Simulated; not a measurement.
# C3H3AlCl2O2: inputs that go wrong

Aim: try 3 inputs for C3H3AlCl2O2 as typed, read how each ends, and find what has to change.

Method: the settings change from run to run; program: unnamed code, Gaussian basis.

### Step 1. The geometry

The structure was relaxed beforehand with PBE0-D4 in a triple-zeta def2 set.

11 atoms, charge 0, spin multiplicity 1.

Atoms are counted from 1 here; the program's logs count them from 0.

Bond lengths: Cl1–Al2 2.095 Å, Al2–Cl3 2.094 Å, Al2–O4 1.813 Å, Al2–O8 1.813 Å, O4–C5 1.269 Å, C5–C6 1.388 Å, C5–H9 1.093 Å, C6–C7 1.388 Å, C6–H10 1.080 Å, C7–O8 1.269 Å, C7–H11 1.093 Å. Angles: Cl1–Al2–Cl3 118.8°, Cl1–Al2–O4 109.8°, Cl1–Al2–O8 109.8°, Cl3–Al2–O4 109.9°, Cl3–Al2–O8 109.9°, O4–Al2–O8 96.5°, Al2–O4–C5 125.4°, O4–C5–C6 125.6°, O4–C5–H9 115.5°, C6–C5–H9 118.9°, C5–C6–C7 121.5°, C5–C6–H10 119.2°, C7–C6–H10 119.2°, C6–C7–O8 125.6°, C6–C7–H11 118.9°, O8–C7–H11 115.5°, Al2–O8–C7 125.4°.

### Step 2. Attempt 1

Input file in.yaml:

```yaml
crystal:
  periodic: [true, true, true]
  atoms:
    - {symbol: Cl, position_ang: [-1.229803, -2.160572, 2.161341]}
    - {symbol: Al, position_ang: [0.336251, -1.110379, 1.249011]}
    - {symbol: Cl, position_ang: [2.296041, -1.451649, 1.903659]}
    - {symbol: O, position_ang: [-0.021603, 0.666901, 1.273616]}
    - {symbol: C, position_ang: [-0.259324, 1.383035, 0.253182]}
    - {symbol: C, position_ang: [-0.277913, 0.936530, -1.061135]}
    - {symbol: C, position_ang: [-0.022320, -0.389979, -1.380803]}
    - {symbol: O, position_ang: [0.243015, -1.312308, -0.550411]}
    - {symbol: H, position_ang: [-0.462383, 2.437798, 0.456407]}
    - {symbol: H, position_ang: [-0.493032, 1.638271, -1.853799]}
    - {symbol: H, position_ang: [-0.043527, -0.694647, -2.430468]}
basis:
  gaussian: {orbitals: def2-TZVPP}
hamiltonian: {xc: {name: HSE06}, dispersion: d3bjatm}
```

On the command line:

```sh
> dft run in.yaml --threads 4 --pin off --events-out ev --progress --plain --max-ram 11315MiB
```

Output:

```text
Error: YAML parse error: error: line 2 column 3: crystal: missing field `lattice` (a structure is typed as `lattice` and `atoms`, a molecule's as `atoms` in Å alone, or read from a run's directory, `checkpoint`)
 --> <input>:2:3
  |
1 | crystal:
2 |   periodic: [true, true, true]
  |   ^ crystal: missing field `lattice` (a structure is typed as `lattice` and `atoms`, a molecule's as `atoms` in Å alone, or read from a run's directory, `checkpoint`)
3 |   atoms:
4 |     - {symbol: Cl, position_ang: [-1.229803, -2.160572, 2.161341]}
  |
```

Wall time 0.05 s (4 threads of Arm Neoverse V1, shared host).

What is wrong: The program refused the input. The molecule is marked periodic without a cell. To mend it, set periodic to false, or give a lattice.

### Step 3. Attempt 2

Input file in.yaml:

```yaml
crystal:
  periodic: [false, false, false]
  atoms:
    - {symbol: Cl, position_ang: [-1.229803, -2.160572, 2.161341]}
    - {symbol: Al, position_ang: [0.336251, -1.110379, 1.249011]}
    - {symbol: Cl, position_ang: [2.296041, -1.451649, 1.903659]}
    - {symbol: O, position_ang: [-0.021603, 0.666901, 1.273616]}
    - {symbol: C, position_ang: [-0.259324, 1.383035, 0.253182]}
    - {symbol: C, position_ang: [-0.277913, 0.936530, -1.061135]}
    - {symbol: C, position_ang: [-0.022320, -0.389979, -1.380803]}
    - {symbol: O, position_ang: [0.243015, -1.312308, -0.550411]}
    - {symbol: H, position_ang: [-0.462383, 2.437798, 0.456407]}
    - {symbol: H, position_ang: [-0.493032, 1.638271, -1.853799]}
    - {symbol: H, position_ang: [-0.043527, -0.694647, -2.430468]}
basis:
  gaussian: {orbitals: "6-31G*", final_grid: {core_spheres: 1, valence_spheres: 1, degree: 1}}
hamiltonian: {xc: {name: PBE}}
accuracy: high
output: {forces: true}
```

Launched as before.

Output, shortened:

```text
Functional definition: PBE
  name "PBE"
  cite "Perdew, Burke & Ernzerhof, Phys. Rev. Lett. 77, 3865 (1996) doi:10.1103/PhysRevLett.77.3865"
  parent pbe
[...]
3019 factors; integrals over basis functions are off by at most 7.0e-9 eV
[...]
mean field -38907.36180572 eV, -1429.8191740033 hartree, gradient 2.8e-8 eV, S^2 0.000000; 6 other end points of the search recorded, 0 dependent functions left out
[...]
reference -38907.36181345 eV, -1429.8191742871 hartree; 42, 42 occupied and 96, 96 virtual orbitals, 3019 factors
Total energy: -38907.36181345 eV, -1429.8191742871 hartree
Atom 0 at    -1.229803    -2.160572     2.161341 Å, force    -3.286944     6.542499    -7.575297 eV/Å
Atom 1 at     0.336251    -1.110379     1.249011 Å, force     8.588048   -18.629451    21.460997 eV/Å
Atom 2 at     2.296041    -1.451649     1.903659 Å, force    -3.263346     7.351492    -8.451846 eV/Å
Atom 3 at    -0.021603     0.666901     1.273616 Å, force    -8.423045    31.936951   -15.806061 eV/Å
Atom 4 at    -0.259324     1.383035     0.253182 Å, force     1.775773   -11.080642    -5.958224 eV/Å
Atom 5 at    -0.277913     0.936530    -1.061135 Å, force     9.162582   -28.990607    32.786249 eV/Å
Atom 6 at    -0.022320    -0.389979    -1.380803 Å, force    -0.624310     6.925374    10.632857 eV/Å
Atom 7 at     0.243015    -1.312308    -0.550411 Å, force    -5.776763    12.124857   -34.063486 eV/Å
Atom 8 at    -0.462383     2.437798     0.456407 Å, force     1.308260    -6.011380     0.758701 eV/Å
Atom 9 at    -0.493032     1.638271    -1.853799 Å, force     0.018330    -0.034691     0.040363 eV/Å
Atom 10 at    -0.043527    -0.694647    -2.430468 Å, force     0.521413    -0.134402     6.175747 eV/Å
Dipole moment:    -0.463404     1.607247    -1.811215 e Å
```

It took 9 s on 4 threads of Arm Neoverse V1, shared host; peak memory 0.44 GiB.

What is wrong: The run converged, but a converged run isn't a right one. The integration grid is far too coarse. Its energy carries the error of the grid. To mend it, drop final_grid and take the default grid.

### Step 4. Attempt 3

Input file in.yaml:

```yaml
crystal:
  periodic: [false, false, false]
  atoms:
    - {symbol: Cl, position_ang: [-1.220860, -2.160595, 2.079794]}
    - {symbol: Al, position_ang: [0.374349, -1.212881, 1.178598]}
    - {symbol: Cl, position_ang: [2.193071, -1.445671, 1.924088]}
    - {symbol: O, position_ang: [0.124322, 0.709982, 1.089794]}
    - {symbol: C, position_ang: [-0.362391, 1.389637, 0.205750]}
    - {symbol: C, position_ang: [-0.292313, 1.142182, -0.922025]}
    - {symbol: C, position_ang: [-0.055566, -0.293830, -1.496151]}
    - {symbol: O, position_ang: [0.318566, -1.274428, -0.359138]}
    - {symbol: H, position_ang: [-0.385589, 2.456703, 0.472071]}
    - {symbol: H, position_ang: [-0.521013, 1.727310, -1.725979]}
    - {symbol: H, position_ang: [0.022544, -0.719203, -2.420860]}
basis:
  gaussian: {orbitals: cc-pVTZ}
total_charge: -2
hamiltonian: {xc: {name: r2SCANh}, dispersion: d4}
```

Same command.

Output, shortened:

```text
Functional definition: r2SCANh
  name "r2SCANh"
  cite "Bursch, Neugebauer, Ehlert & Grimme, J. Chem. Phys. 156, 134105 (2022) doi:10.1063/5.0086040"
  cite "Furness, Kaplan, Ning, Perdew & Sun, J. Phys. Chem. Lett. 11, 8208 (2020) doi:10.1021/acs.jpclett.0c02405"
  cite "Furness, Kaplan, Ning, Perdew & Sun, J. Phys. Chem. Lett. 11, 9248 (2020) doi:10.1021/acs.jpclett.0c03077"
  parent r2scan
[...]
1825 factors; their error is unknown
[...]
mean field -38891.27062042 eV, -1429.2278338505 hartree, gradient 1.5e-5 eV, S^2 0.000000; 0 other end points of the search recorded, 0 dependent functions left out
reference -38891.27063332 eV, -1429.2278343246 hartree; 43, 43 occupied and 251, 251 virtual orbitals, 1825 factors
Total energy: -38891.39516207 eV, -1429.2324106715 hartree
```

Run time: 12 s. Hardware: 4 threads of Arm Neoverse V1, shared host; peak memory 0.9 GiB.

Diagnosis: The run converged, but a converged run isn't a right one. The charge is far from anything that the molecule holds. Its coordinates are also moved off the relaxed structure (shortest distance 1.02 Å, against 1.08 Å), and have to be restored too. It asks for charge -2; the species has 0. Its energy belongs to another ion. Fix: type the charge that the molecule really has.

### Step 5. Summary

```csv
attempt,level,ended,cause,time
1,HSE06/def2-TZVPP,refused,the molecule is marked periodic without a cell,0.05 s
2,PBE/6-31G*,converged,the integration grid is far too coarse,9 s
3,r2SCANh/cc-pVTZ,converged,the charge is far from anything that the molecule holds,12 s
```

1 refused, 2 converged. A refusal costs next to no computing time. The dangerous case is the input that converges on a wrong geometry, charge, spin, basis or grid: often only a look at the input shows it.

A small anion of this charge may not be bound in the gas phase; the finite basis can hold electrons that would leave.
